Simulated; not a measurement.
# BeBH (triplet): wave-function methods side by side at scale of all distances = 2.012, cc-pVDZ

Aim: climb from Hartree-Fock through coupled cluster and multireference methods for BeBH (triplet) at one geometry and basis, and see what each rung misses.

Program: an electronic-structure code, Gaussian basis. Level of theory: cc-pVDZ, core rule «outside noble gas», up to 2 orbitals frozen. These are calculated values, not measurements.

To be run: UHF; CCSD(T) on ROHF; CCSD(T) on UHF; BCCD(T) on ROHF; CISD as a restricted active space (open shells left free, so some higher excitations enter); CCSDT(Q) on ROHF; CCSDT(Q) on UHF; CASSCF and MRCISD+Q, 4 electrons in 4 orbitals; CASSCF and NEVPT2, 4 electrons in 4 orbitals; CASSCF and MRCISD+Q, 6 electrons in 9 orbitals; CASSCF and MRCISD+Q(relaxed), 6 electrons in 9 orbitals; CASSCF and NEVPT2, 6 electrons in 9 orbitals; Full CI.

27 further runs of the same task are left out: 9 for a known fault of the program, 10 that didn't finish, 8 set aside as unsound or not needed. Runs told in other sessions of the task aren't counted.

## 1. What is computed

The geometry derives from a PBE0/def2-TZVP stationary point (not a proven minimum). All distances are scaled together.

3 atoms, charge 0, spin multiplicity 3.

Atoms are counted from 1 here; the program's logs count them from 0.

No contacts short enough for the rule that draws bonds.

In the tables R marks a restricted open-shell determinant and U an unrestricted one; 'valence' is the active space of 6 electrons in 9 orbitals; 'pair' is the active space of 4 electrons in 4 orbitals; energies count from the table's Hartree-Fock row.

## 2. UHF

The input, in.yaml:

```yaml
crystal:
  periodic: [false, false, false]
  atoms:
    - {symbol: B, position_ang: [0.000000, 0.000000, 0.418106]}
    - {symbol: Be, position_ang: [0.000000, 0.000000, -3.229274]}
    - {symbol: H, position_ang: [0.000000, 0.000000, 2.811168]}
basis:
  gaussian: {orbitals: cc-pVDZ}
magnetization: {spin_polarized: true, initial_magnetization: 2}
hamiltonian: {xc: hf}
output: {orbitals: {seedname: orbitals}}
```

On the command line:

```bash
dft run in.yaml --threads 1 --pin off --events-out ev --progress --plain --max-ram 2393MiB
```

Standard output:

```text
Functional definition: HF
  name "HF"
  cite "Fock, Z. Phys. 61, 126 (1930) doi:10.1007/BF01340294"
  parent pbe
  exchange = exact_x
  correlation = 0
305 factors; integrals over basis functions are off by at most 2.3e-3 eV
mean field evaluation 1: about -1076.6533 eV, gradient 6.0e0 eV
mean field evaluation 2: about -1076.6542 eV, gradient 6.0e0 eV
mean field evaluation 4: about -1077.5924 eV, gradient 4.7e-1 eV
mean field evaluation 8: about -1077.6013 eV, gradient 1.4e-1 eV
mean field evaluation 16: about -1077.5351 eV, gradient 1.2e0 eV
mean field evaluation 32: about -1072.3490 eV, gradient 8.5e0 eV
mean field evaluation 64: about -1077.2830 eV, gradient 2.0e0 eV
mean field evaluation 96: about -1077.5634 eV, gradient 3.6e-1 eV
mean field evaluation 128: about -1077.0422 eV, gradient 1.0e0 eV
mean field evaluation 160: about -1077.5970 eV, gradient 2.4e-1 eV
mean field evaluation 192: about -1077.6002 eV, gradient 3.8e-1 eV
mean field evaluation 224: about -1076.2011 eV, gradient 1.5e0 eV
mean field -1077.62300954 eV, -39.6019151614 hartree, gradient 3.2e-6 eV, S^2 2.225914; 10 other end points of the search recorded, 0 dependent functions left out
reference -1077.62300954 eV, -39.6019151614 hartree; 6, 4 occupied and 27, 29 virtual orbitals, 305 factors
Total energy: -1077.62300954 eV, -39.6019151614 hartree
```

It took 0.51 s on 1 thread of Arm Neoverse V1, shared host.

From the report: ⟨S²⟩ of the determinant 2.226 (pure triplet: 2.00).

## 3. CCSD(T) on ROHF

in.yaml, as its differences from that of step 2:

```diff
@@ -8,4 +8,4 @@
   gaussian: {orbitals: cc-pVDZ}
-magnetization: {spin_polarized: true, initial_magnetization: 2}
-hamiltonian: {xc: hf}
-output: {orbitals: {seedname: orbitals}}
+magnetization: {spin_polarized: false, initial_magnetization: 2}
+correlation: {method: ccsd_t, electrons: outside_noble_gas}
+output: {forces: true}
```

Same command.

Standard output, cut to the lines that bear on the results:

```text
Functional definition: HF
  name "HF"
  cite "Fock, Z. Phys. 61, 126 (1930) doi:10.1007/BF01340294"
  parent pbe
[...]
305 factors; integrals over basis functions are off by at most 2.3e-3 eV
[...]
mean field -1077.47056234 eV, -39.5963128302 hartree, gradient 3.0e-6 eV, S^2 2.000000; 12 other end points of the search recorded, 0 dependent functions left out
[...]
determinant -1077.47056234 eV, -39.5963128302 hartree, with singles and doubles -1080.45979415 eV, -39.7061650729 hartree
determinant -1076.93745404 eV, -39.5767214615 hartree, with singles and doubles -1079.92308139 eV, -39.6864412430 hartree
determinant -1075.21499731 eV, -39.5134223444 hartree, with singles and doubles -1078.53191524 eV, -39.6353168297 hartree
determinant -1075.08271119 eV, -39.5085609189 hartree, with singles and doubles -1078.38809831 eV, -39.6300316551 hartree
[...]
determinant -1076.93745404 eV, -39.5767214615 hartree, with singles and doubles -1079.92319023 eV, -39.6864452427 hartree
2 core orbitals not correlated: weight in the atoms' cores, before any rotation towards them, 1.000 or more for the frozen orbitals, at most 0.000 for the correlated occupied ones
reference -1077.47056234 eV, -39.5963128302 hartree; 4, 2 occupied and 27, 29 virtual orbitals, 305 factors
second order -1.79915980 eV of doubles, -0.06755787 eV of singles
cycle   1  -2.99234281 eV  change    5.9e-7 eV  update   2.2e-6
[...]
cycle   6  -2.99234293 eV  change    4.0e-7 eV  update   2.1e-7
perturbative correction -0.03668444 eV, -0.0013481281 hartree
[...]
Total energy: -1080.49958971 eV, -39.7076275328 hartree
Atom 0 at     0.000000     0.000000     0.418106 Å, force     0.000000     0.000000     0.196231 eV/Å
Atom 1 at     0.000000     0.000000    -3.229274 Å, force    -0.000000     0.000000     0.021428 eV/Å
Atom 2 at     0.000000     0.000000     2.811168 Å, force    -0.000000    -0.000000    -0.217659 eV/Å
Dipole moment:    -0.000000    -0.000000    -0.011931 e Å
```

It took 2.3 s on 1 thread of Arm Neoverse V1, shared host.

From the report: correlation -3.0290 eV; T1 0.027; largest double amplitude 0.14.

## 4. CCSD(T) on UHF

in.yaml, as its differences from that of step 3:

```diff
@@ -8,3 +8,3 @@
   gaussian: {orbitals: cc-pVDZ}
-magnetization: {spin_polarized: false, initial_magnetization: 2}
+magnetization: {spin_polarized: true, initial_magnetization: 2}
 correlation: {method: ccsd_t, electrons: outside_noble_gas}
```

The command is unchanged.

Standard output, cut to the lines that bear on the results:

```text
Functional definition: HF
  name "HF"
  cite "Fock, Z. Phys. 61, 126 (1930) doi:10.1007/BF01340294"
  parent pbe
[...]
305 factors; integrals over basis functions are off by at most 2.3e-3 eV
[...]
mean field -1077.62300954 eV, -39.6019151614 hartree, gradient 2.2e-6 eV, S^2 2.225912; 32 other end points of the search recorded, 0 dependent functions left out
determinant -1077.62300954 eV, -39.6019151614 hartree, with singles and doubles -1080.46090638 eV, -39.7062059467 hartree
determinant -1077.08069048 eV, -39.5819853036 hartree, with singles and doubles -1079.92388837 eV, -39.6864708987 hartree
determinant -1076.24918494 eV, -39.5514280388 hartree, with singles and doubles -1078.37747517 eV, -39.6296412621 hartree
determinant -1076.11287304 eV, -39.5464186686 hartree, with singles and doubles -1078.33719226 eV, -39.6281608923 hartree
[...]
determinant -1077.60257213 eV, -39.6011641006 hartree, with singles and doubles -1080.46428681 eV, -39.7063301752 hartree
2 core orbitals not correlated: weight in the atoms' cores, before any rotation towards them, 1.000 or more for the frozen orbitals, at most 0.000 for the correlated occupied ones
reference -1077.60257213 eV, -39.6011641006 hartree; 4, 2 occupied and 27, 29 virtual orbitals, 305 factors
second order -1.72209098 eV of doubles, -0.00000000 eV of singles
cycle   1  -2.86171485 eV  change   -1.8e-7 eV  update   3.5e-6
[...]
cycle   5  -2.86171682 eV  change    4.0e-7 eV  update   4.8e-7
perturbative correction -0.03528382 eV, -0.0012966563 hartree
[...]
Total energy: -1080.49957276 eV, -39.7076269102 hartree
Atom 0 at     0.000000     0.000000     0.418106 Å, force     0.000000     0.000000     0.194715 eV/Å
Atom 1 at     0.000000     0.000000    -3.229274 Å, force    -0.000000    -0.000000     0.021421 eV/Å
Atom 2 at     0.000000     0.000000     2.811168 Å, force     0.000000     0.000000    -0.216136 eV/Å
Dipole moment:     0.000000    -0.000000    -0.011372 e Å
```

It took 4.1 s on 1 thread of Arm Neoverse V1, shared host.

From the report: ⟨S²⟩ of the determinant 2.057 (pure triplet: 2.00); correlation -2.8970 eV; T1 0.030; largest double amplitude 0.14.

## 5. BCCD(T) on ROHF

in.yaml, as its differences from that of step 4:

```diff
@@ -8,4 +8,3 @@
   gaussian: {orbitals: cc-pVDZ}
-magnetization: {spin_polarized: true, initial_magnetization: 2}
-correlation: {method: ccsd_t, electrons: outside_noble_gas}
-output: {forces: true}
+magnetization: {spin_polarized: false, initial_magnetization: 2}
+correlation: {method: bccd_t, electrons: outside_noble_gas}
```

Same command.

Standard output, cut to the lines that bear on the results:

```text
Functional definition: HF
  name "HF"
  cite "Fock, Z. Phys. 61, 126 (1930) doi:10.1007/BF01340294"
  parent pbe
[...]
305 factors; integrals over basis functions are off by at most 2.3e-3 eV
[...]
mean field -1077.47056234 eV, -39.5963128302 hartree, gradient 3.0e-6 eV, S^2 2.000000; 12 other end points of the search recorded, 0 dependent functions left out
[...]
determinant -1077.47056234 eV, -39.5963128302 hartree, with singles and doubles -1080.45979415 eV, -39.7061650729 hartree
determinant -1076.93745404 eV, -39.5767214615 hartree, with singles and doubles -1079.92308139 eV, -39.6864412430 hartree
determinant -1075.21499731 eV, -39.5134223444 hartree, with singles and doubles -1078.53191524 eV, -39.6353168297 hartree
determinant -1075.08271119 eV, -39.5085609189 hartree, with singles and doubles -1078.38809831 eV, -39.6300316551 hartree
determinant -1077.47056234 eV, -39.5963128302 hartree, with singles and doubles -1080.46290574 eV, -39.7062794220 hartree
determinant -1076.93745404 eV, -39.5767214615 hartree, with singles and doubles -1079.92319023 eV, -39.6864452427 hartree
2 core orbitals not correlated: weight in the atoms' cores, before any rotation towards them, 1.000 or more for the frozen orbitals, at most 0.000 for the correlated occupied ones
reference -1077.47056234 eV, -39.5963128302 hartree; 4, 2 occupied and 27, 29 virtual orbitals, 305 factors
second order -1.79915980 eV of doubles, -0.06755787 eV of singles
cycle   1  -2.99758558 eV  change   -5.2e-3 eV  update   4.3e-3
[...]
cycle  13  -2.99242220 eV  change   -3.0e-6 eV  update   1.6e-6
perturbative correction -0.03608863 eV, -0.0013262328 hartree
Total energy: -1080.49907318 eV, -39.7076085506 hartree
```

Run time: 2.1 s. Hardware: 1 thread of Arm Neoverse V1, shared host.

From the report: correlation -3.0285 eV; largest double amplitude 0.14.

## 6. CISD as a restricted active space (open shells left free, so some higher excitations enter)

in.yaml, as its differences from that of step 5:

```diff
@@ -9,2 +9,2 @@
 magnetization: {spin_polarized: false, initial_magnetization: 2}
-correlation: {method: bccd_t, electrons: outside_noble_gas}
+correlation: {active_space: {ras: {orbitals: [2, 2, 27], electrons: 6, max_holes: 2, max_particles: 2}, fixed_orbitals: true}}
```

The command is unchanged.

Standard output:

```text
Functional definition: HF
  name "HF"
  cite "Fock, Z. Phys. 61, 126 (1930) doi:10.1007/BF01340294"
  parent pbe
  exchange = exact_x
  correlation = 0
305 factors; integrals over basis functions are off by at most 2.3e-3 eV
mean field evaluation 1: about -1076.4696 eV, gradient 5.9e0 eV
mean field evaluation 2: about -1076.4709 eV, gradient 5.9e0 eV
mean field evaluation 4: about -1077.2443 eV, gradient 3.3e0 eV
mean field evaluation 8: about -1077.4699 eV, gradient 1.7e-1 eV
mean field evaluation 16: about -1075.2131 eV, gradient 4.6e-1 eV
mean field evaluation 32: about -1073.9142 eV, gradient 1.0e1 eV
mean field evaluation 64: about -1077.1893 eV, gradient 1.3e0 eV
mean field evaluation 96: about -1077.4216 eV, gradient 1.6e0 eV
mean field -1077.47056234 eV, -39.5963128302 hartree, gradient 3.0e-6 eV, S^2 2.000000; 12 other end points of the search recorded, 0 dependent functions left out
reference -1077.47056234 eV, -39.5963128302 hartree; 6, 4 occupied and 27, 29 virtual orbitals, 305 factors
state -1080.25322643 eV, -39.6985738494 hartree
Total energy: -1080.25322643 eV, -39.6985738494 hartree
```

It took 0.96 s on 1 thread of Arm Neoverse V1, shared host.

From the report: 8,248 determinants.

## 7. CCSDT(Q) on ROHF

in.yaml, as its differences from that of step 6:

```diff
@@ -9,2 +9,2 @@
 magnetization: {spin_polarized: false, initial_magnetization: 2}
-correlation: {active_space: {ras: {orbitals: [2, 2, 27], electrons: 6, max_holes: 2, max_particles: 2}, fixed_orbitals: true}}
+correlation: {method: ccsdt_q, electrons: outside_noble_gas}
```

Launched as before.

Standard output, cut to the lines that bear on the results:

```text
Functional definition: HF
  name "HF"
  cite "Fock, Z. Phys. 61, 126 (1930) doi:10.1007/BF01340294"
  parent pbe
[...]
567 factors; integrals over basis functions are off by at most 2.3e-7 eV
[...]
mean field -1077.47059986 eV, -39.5963142089 hartree, gradient 3.0e-6 eV, S^2 2.000000; 12 other end points of the search recorded, 0 dependent functions left out
[...]
determinant -1077.47059986 eV, -39.5963142089 hartree, with singles and doubles -1080.45990005 eV, -39.7061689649 hartree
determinant -1076.93746846 eV, -39.5767219914 hartree, with singles and doubles -1079.92316449 eV, -39.6864442968 hartree
determinant -1075.21508497 eV, -39.5134255657 hartree, with singles and doubles -1078.53200105 eV, -39.6353199832 hartree
determinant -1075.08279747 eV, -39.5085640897 hartree, with singles and doubles -1078.38818679 eV, -39.6300349067 hartree
determinant -1077.47059986 eV, -39.5963142089 hartree, with singles and doubles -1080.46301251 eV, -39.7062833456 hartree
determinant -1076.93746846 eV, -39.5767219914 hartree, with singles and doubles -1079.92327319 eV, -39.6864482915 hartree
2 core orbitals not correlated: weight in the atoms' cores, before any rotation towards them, 1.000 or more for the frozen orbitals, at most 0.000 for the correlated occupied ones
reference -1077.47059986 eV, -39.5963142089 hartree; 4, 2 occupied and 27, 29 virtual orbitals, 567 factors
second order -1.79921255 eV of doubles, -0.06755706 eV of singles
cycle   1  -2.48953612 eV  change   -6.2e-1 eV  update   9.8e-2
[...]
cycle  27  -3.04398185 eV  change   -2.6e-7 eV  update   7.5e-7
perturbative correction -0.00074508 eV, -0.0000273811 hartree
Total energy: -1080.51532678 eV, -39.7082058596 hartree
```

Wall time 6.5 s (1 thread of Arm Neoverse V1, shared host).

From the report: correlation -3.0447 eV; T1 0.027; largest double amplitude 0.14.

## 8. CCSDT(Q) on UHF

in.yaml, as its differences from that of step 7:

```diff
@@ -8,3 +8,3 @@
   gaussian: {orbitals: cc-pVDZ}
-magnetization: {spin_polarized: false, initial_magnetization: 2}
+magnetization: {spin_polarized: true, initial_magnetization: 2}
 correlation: {method: ccsdt_q, electrons: outside_noble_gas}
```

Launched as before.

Standard output, cut to the lines that bear on the results:

```text
Functional definition: HF
  name "HF"
  cite "Fock, Z. Phys. 61, 126 (1930) doi:10.1007/BF01340294"
  parent pbe
[...]
567 factors; integrals over basis functions are off by at most 2.3e-7 eV
[...]
mean field -1077.62305515 eV, -39.6019168375 hartree, gradient 1.4e-6 eV, S^2 2.225970; 31 other end points of the search recorded, 0 dependent functions left out
determinant -1077.62305515 eV, -39.6019168375 hartree, with singles and doubles -1080.46101399 eV, -39.7062099013 hartree
determinant -1077.08071910 eV, -39.5819863555 hartree, with singles and doubles -1079.92397373 eV, -39.6864740357 hartree
determinant -1076.24927515 eV, -39.5514313538 hartree, with singles and doubles -1078.37755871 eV, -39.6296443320 hartree
determinant -1076.11296298 eV, -39.5464219740 hartree, with singles and doubles -1078.33727439 eV, -39.6281639105 hartree
[...]
determinant -1077.62305515 eV, -39.6019168375 hartree, with singles and doubles -1080.46176536 eV, -39.7062375138 hartree
determinant -1077.08071910 eV, -39.5819863555 hartree, with singles and doubles -1079.92591220 eV, -39.6865452734 hartree
determinant -1077.60260768 eV, -39.6011654069 hartree, with singles and doubles -1080.46287954 eV, -39.7062784591 hartree
determinant -1077.60260768 eV, -39.6011654069 hartree, with singles and doubles -1080.46439385 eV, -39.7063341090 hartree
2 core orbitals not correlated: weight in the atoms' cores, before any rotation towards them, 1.000 or more for the frozen orbitals, at most 0.000 for the correlated occupied ones
reference -1077.60260768 eV, -39.6011654069 hartree; 4, 2 occupied and 27, 29 virtual orbitals, 567 factors
second order -1.72215549 eV of doubles, -0.00000000 eV of singles
cycle   1  -2.31952876 eV  change   -6.0e-1 eV  update   9.8e-2
[...]
cycle  29  -2.91220047 eV  change    2.3e-7 eV  update   6.0e-7
perturbative correction -0.00070709 eV, -0.0000259851 hartree
Total energy: -1080.51551524 eV, -39.7082127853 hartree
```

Run time: 9 s. Hardware: 1 thread of Arm Neoverse V1, shared host.

From the report: ⟨S²⟩ of the determinant 2.057 (pure triplet: 2.00); correlation -2.9129 eV; T1 0.031; largest double amplitude 0.14.

## 9. CASSCF and MRCISD+Q, 4 electrons in 4 orbitals

in.yaml, as its differences from that of step 8:

```diff
@@ -8,3 +8,3 @@
   gaussian: {orbitals: cc-pVDZ}
-magnetization: {spin_polarized: true, initial_magnetization: 2}
-correlation: {method: ccsdt_q, electrons: outside_noble_gas}
+magnetization: {spin_polarized: false, initial_magnetization: 2}
+correlation: {method: fic_mrcisd_q, electrons: outside_noble_gas, active_space: {window: {electrons: 4, orbitals: 4}}}
```

The command is unchanged.

Standard output, cut to the lines that bear on the results:

```text
Functional definition: HF
  name "HF"
  cite "Fock, Z. Phys. 61, 126 (1930) doi:10.1007/BF01340294"
  parent pbe
[...]
305 factors; integrals over basis functions are off by at most 2.3e-3 eV
[...]
mean field -1077.47056234 eV, -39.5963128302 hartree, gradient 3.0e-6 eV, S^2 2.000000; 12 other end points of the search recorded, 0 dependent functions left out
reference -1077.47056234 eV, -39.5963128302 hartree; 6, 4 occupied and 27, 29 virtual orbitals, 305 factors
state -1078.00124615 eV, -39.6158151006 hartree
contracted CI cycle   1: correlation 0.00000000 eV, 0.0000000000 hartree, residual 7.75e0 eV
contracted CI cycle   2: correlation -2.11169739 eV, -0.0776034476 hartree, residual 2.20e0 eV
contracted CI cycle   3: correlation -2.29383319 eV, -0.0842968149 hartree, residual 8.13e-1 eV
contracted CI cycle   4: correlation -2.31182822 eV, -0.0849581202 hartree, residual 3.50e-1 eV
[...]
contracted CI cycle   5: correlation -2.35293920 eV, -0.0864689206 hartree, residual 1.33e-1 eV
contracted CI cycle   6: correlation -2.35374728 eV, -0.0864986173 hartree, residual 6.50e-2 eV
contracted CI cycle   7: correlation -2.35388629 eV, -0.0865037255 hartree, residual 2.92e-2 eV
contracted CI cycle   8: correlation -2.35392632 eV, -0.0865051966 hartree, residual 1.75e-2 eV
contracted CI cycle   9: correlation -2.35393912 eV, -0.0865056670 hartree, residual 9.56e-3 eV
contracted CI cycle  10: correlation -2.35394189 eV, -0.0865057687 hartree, residual 3.61e-3 eV
contracted CI cycle  11: correlation -2.35394228 eV, -0.0865057833 hartree, residual 1.28e-3 eV
contracted CI cycle  12: correlation -2.35394234 eV, -0.0865057855 hartree, residual 6.42e-4 eV
state -1077.95412472 eV, -39.6140834198 hartree; corrected -1080.59505624 eV, -39.7111358631 hartree
state -1078.00124615 eV, -39.6158151006 hartree; corrected -1080.61160291 eV, -39.7117439422 hartree
Total energy: -1080.61160291 eV, -39.7117439422 hartree
```

It took 1.2 s on 1 thread of Arm Neoverse V1, shared host.

From the report: 18 determinants; active occupations 1.92, 1.00, 1.00, 0.07.

## 10. CASSCF and NEVPT2, 4 electrons in 4 orbitals

in.yaml, as its differences from that of step 9:

```diff
@@ -9,2 +9,2 @@
 magnetization: {spin_polarized: false, initial_magnetization: 2}
-correlation: {method: fic_mrcisd_q, electrons: outside_noble_gas, active_space: {window: {electrons: 4, orbitals: 4}}}
+correlation: {method: sc_nevpt2, electrons: outside_noble_gas, active_space: {window: {electrons: 4, orbitals: 4}}}
```

Launched as before.

Standard output, cut to the lines that bear on the results:

```text
Functional definition: HF
  name "HF"
  cite "Fock, Z. Phys. 61, 126 (1930) doi:10.1007/BF01340294"
  parent pbe
[...]
305 factors; integrals over basis functions are off by at most 2.3e-3 eV
[...]
mean field -1077.47056234 eV, -39.5963128302 hartree, gradient 3.0e-6 eV, S^2 2.000000; 12 other end points of the search recorded, 0 dependent functions left out
reference -1077.47056234 eV, -39.5963128302 hartree; 6, 4 occupied and 27, 29 virtual orbitals, 305 factors
state -1078.00124615 eV, -39.6158151006 hartree
state -1078.00124615 eV, -39.6158151006 hartree; corrected -1079.46654081 eV, -39.6696636862 hartree
state -1077.95412472 eV, -39.6140834198 hartree
state -1077.95412472 eV, -39.6140834198 hartree; corrected -1079.39946025 eV, -39.6671985209 hartree
state -1078.00124615 eV, -39.6158151006 hartree; corrected -1079.46654081 eV, -39.6696636862 hartree
Total energy: -1079.46654081 eV, -39.6696636862 hartree
```

Wall time 0.91 s (1 thread of Arm Neoverse V1, shared host).

From the report: 18 determinants; active occupations 1.92, 1.00, 1.00, 0.07.

[end of part 1 of 2]
